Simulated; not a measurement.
# C2H6F2Si: single points with varied inputs, part 2 of 2

Gaussian basis; the settings change from run to run. Earlier steps stand in the parts before.

**9. PBE-QIDH/6-31++G****

This run has atoms shaken by 0.15 Å, a grid of angular degree 47, finite nuclei, high accuracy.

Input file in.yaml:

```yaml
crystal:
  periodic: [false, false, false]
  atoms:
    - {symbol: C, position_ang: [-0.875837, 0.742777, -0.766558]}
    - {symbol: C, position_ang: [-0.126418, -0.621397, -0.630739]}
    - {symbol: Si, position_ang: [1.178424, -0.195985, 0.860448]}
    - {symbol: F, position_ang: [2.445023, 0.372048, 0.408207]}
    - {symbol: F, position_ang: [0.684662, 0.209902, 2.098042]}
    - {symbol: H, position_ang: [-1.419861, 0.720343, -1.430088]}
    - {symbol: H, position_ang: [-1.393427, 1.396773, 0.100604]}
    - {symbol: H, position_ang: [0.110817, 1.168719, -1.018222]}
    - {symbol: H, position_ang: [0.278366, -1.195373, -1.166956]}
    - {symbol: H, position_ang: [-0.945677, -1.048602, 0.134506]}
    - {symbol: H, position_ang: [1.566233, -1.769379, 1.610970]}
basis:
  gaussian: {orbitals: "6-31++G**", final_grid: {core_spheres: 20, valence_spheres: 16, degree: 47}, nuclear_model: gaussian}
hamiltonian: {xc: {name: PBE-QIDH}}
accuracy: high
```

On the command line:

```sh
$ dft run in.yaml --threads 4 --pin off --events-out ev --progress --plain --max-ram 10444MiB
```

The program printed:

```text
Functional definition: PBE-QIDH
  name "PBE-QIDH"
  cite "Brémond, Sancho-García, Pérez-Jiménez & Adamo, J. Chem. Phys. 141, 031101 (2014) doi:10.1063/1.4890314"
  cite "Perdew, Burke & Ernzerhof, Phys. Rev. Lett. 77, 3865 (1996) doi:10.1103/PhysRevLett.77.3865"
  parameter a = 3^(-1/3)
  parameter c = 1/3
  exchange = (1 - a)*pbe_x + a*exact_x
  correlation = (1 - c)*pbe_c + c*(mp2_os + mp2_ss)
2907 factors; integrals over basis functions are off by at most 4.0e-9 eV
mean field evaluation 1: about -15449.3142 eV, gradient 5.3e1 eV
mean field evaluation 2: about -15449.3770 eV, gradient 5.3e1 eV
mean field evaluation 4: about -15455.1470 eV, gradient 2.6e0 eV
mean field evaluation 8: about -15455.1725 eV, gradient 5.0e-2 eV
mean field evaluation 16: about -15455.1725 eV, gradient 3.0e-5 eV
mean field -15455.17250395 eV, -567.9671136280 hartree, gradient 7.6e-8 eV, S^2 0.000000; 0 other end points of the search recorded, 0 dependent functions left out
9 core orbitals not correlated: weight in the atoms' cores, before any rotation towards them, 1.000 or more for the frozen orbitals, at most 0.000 for the correlated occupied ones
reference -15455.17250680 eV, -567.9671137326 hartree; 16, 16 occupied and 110, 110 virtual orbitals, 2907 factors
second order -22.48963870 eV of doubles, -0.00000000 eV of singles
Total energy: -15462.66905303 eV, -568.2426067253 hartree
```

It took 7 s on 4 threads of Arm Neoverse V1, shared host; peak memory 0.62 GiB.

**10. r2SCAN50/x2c-TZVPPall**

This run has atoms shaken by 0.15 Å, high accuracy.

Input file in.yaml:

```yaml
crystal:
  periodic: [false, false, false]
  atoms:
    - {symbol: C, position_ang: [-1.039283, 0.717110, -0.812864]}
    - {symbol: C, position_ang: [-0.589734, -0.504996, -0.313184]}
    - {symbol: Si, position_ang: [0.959647, -0.783354, 1.069091]}
    - {symbol: F, position_ang: [2.216170, 1.051963, 0.398883]}
    - {symbol: F, position_ang: [0.490496, 0.434095, 2.168295]}
    - {symbol: H, position_ang: [-1.636208, 0.745341, -1.476023]}
    - {symbol: H, position_ang: [-1.044796, 1.349331, -0.114755]}
    - {symbol: H, position_ang: [0.151097, 1.315567, -1.026271]}
    - {symbol: H, position_ang: [0.132378, -1.143097, -1.230920]}
    - {symbol: H, position_ang: [-1.182701, -1.090180, 0.021833]}
    - {symbol: H, position_ang: [1.538402, -1.800062, 1.306873]}
basis:
  gaussian: {orbitals: x2c-TZVPPall}
hamiltonian: {xc: {name: r2SCAN50}}
accuracy: high
output: {forces: true}
```

The command is unchanged.

The program printed:

```text
Functional definition: r2SCAN50
  name "r2SCAN50"
  cite "Bursch, Neugebauer, Ehlert & Grimme, J. Chem. Phys. 156, 134105 (2022) doi:10.1063/5.0086040"
  cite "Furness, Kaplan, Ning, Perdew & Sun, J. Phys. Chem. Lett. 11, 8208 (2020) doi:10.1021/acs.jpclett.0c02405"
  cite "Furness, Kaplan, Ning, Perdew & Sun, J. Phys. Chem. Lett. 11, 9248 (2020) doi:10.1021/acs.jpclett.0c03077"
  parent r2scan
  parameter a = 0.5
  parameter k0 = 0.174
  parameter k1 = 0.065
  parameter a1 = 4.9479
  exchange = (1 - a)*r2scan_x(k0 = k0, k1 = k1, a1 = a1) + a*exact_x
  correlation = r2scan_c
4317 factors; integrals over basis functions are off by at most 2.9e-8 eV
mean field evaluation 1: about -15484.9758 eV, gradient 7.2e1 eV
mean field evaluation 2: about -15473.2561 eV, gradient 1.1e2 eV
mean field evaluation 4: about -15495.8871 eV, gradient 6.2e0 eV
mean field evaluation 8: about -15496.0774 eV, gradient 4.5e-1 eV
mean field evaluation 16: about -15496.0779 eV, gradient 2.3e-4 eV
mean field -15496.07785565 eV, -569.4703575763 hartree, gradient 1.7e-8 eV, S^2 0.000000; 0 other end points of the search recorded, 0 dependent functions left out
the calculation of the forces begins
reference -15496.07785620 eV, -569.4703575964 hartree; 25, 25 occupied and 225, 225 virtual orbitals, 4317 factors
Total energy: -15496.07785620 eV, -569.4703575964 hartree
Relativity: scalar
Atom 0 at    -1.039283     0.717110    -0.812864 Å, force    13.407609     0.764314     3.341415 eV/Å
Atom 1 at    -0.589734    -0.504996    -0.313184 Å, force    12.850200    -0.222832    -4.089073 eV/Å
Atom 2 at     0.959647    -0.783354     1.069091 Å, force    -6.947713    17.931837    -3.593709 eV/Å
Atom 3 at     2.216170     1.051963     0.398883 Å, force    -1.650299    -3.844288     0.626443 eV/Å
Atom 4 at     0.490496     0.434095     2.168295 Å, force     1.083242    -3.814803    -1.066412 eV/Å
Atom 5 at    -1.636208     0.745341    -1.476023 Å, force    -7.589946     0.429668    -8.625779 eV/Å
Atom 6 at    -1.044796     1.349331    -0.114755 Å, force    -2.135662     4.996948     5.741048 eV/Å
Atom 7 at     0.151097     1.315567    -1.026271 Å, force    -3.601486    -1.773299    -0.774217 eV/Å
Atom 8 at     0.132378    -1.143097    -1.230920 Å, force    -2.580048     1.405478     2.471729 eV/Å
Atom 9 at    -1.182701    -1.090180     0.021833 Å, force    -7.764618    -7.657784     3.649829 eV/Å
Atom 10 at     1.538402    -1.800062     1.306873 Å, force     4.928721    -8.215240     2.318725 eV/Å
Dipole moment:    -0.569506    -1.254304     0.051137 e Å
```

Run time: 30 s. Hardware: 4 threads of Arm Neoverse V1, shared host; peak memory 1.8 GiB.

Largest force 19.564 eV/Å, dipole 6.62 D.

**11. All runs side by side**

| level | charge | multiplicity | geometry | functions | energy (eV) | time |
| --- | --- | --- | --- | --- | --- | --- |
| wB97X-V/aug-cc-pVDZ | 1 | 2 | scaled | 173 | -15470.288 | 21 s |
| B2PLYP/cc-pVTZ | 0 | 1 | relaxed | 238 | -15482.346 | 51 s |
| r2SCAN/6-31++G** | 0 | 1 | relaxed, point charge | 135 | -15482.867 | 3.2 s |
| BHLYP/def2-TZVPP | 0 | 1 | shaken | 250 | -15487.699 | 24 s |
| wB97/def2-SVPD | 0 | 1 | relaxed | 158 | -15477.836 | 2.8 s |
| BLYP/cc-pVDZ | 0 | 1 | relaxed | 104 | -15484.803 | 1.1 s |
| wB97M-V/x2c-TZVPPall | 1 | 2 | relaxed | 250 | -15498.463 | 2.5 min |
| PBE-QIDH/6-31++G** | 0 | 1 | shaken | 135 | -15462.669 | 7 s |
| r2SCAN50/x2c-TZVPPall | 0 | 1 | shaken | 250 | -15496.078 | 30 s |

**12. Outcome**

What follows sums up all 2 parts.

| quantity | value |
| --- | --- |
| runs | 9 |
| quickest | BLYP/cc-pVDZ, 1.1 s |
| slowest | wB97M-V/x2c-TZVPPall, 2.5 min |
| spread of total energies, same state and geometry | 7.0 eV |
| dipole, same state and geometry | 2.02 to 2.07 D |

wB97M-V/x2c-TZVPPall took 135 times as long as BLYP/cc-pVDZ. The jobs differ in tasks and options as well as level. The totals spread over 7 eV; they can't be compared across methods or bases. At the PBE0-D4/def2-TZVP geometry and in the same state, the sound runs without point charges leave forces up to 2.44 eV/Å (BLYP/cc-pVDZ), against 19.6 eV/Å where the atoms were moved.
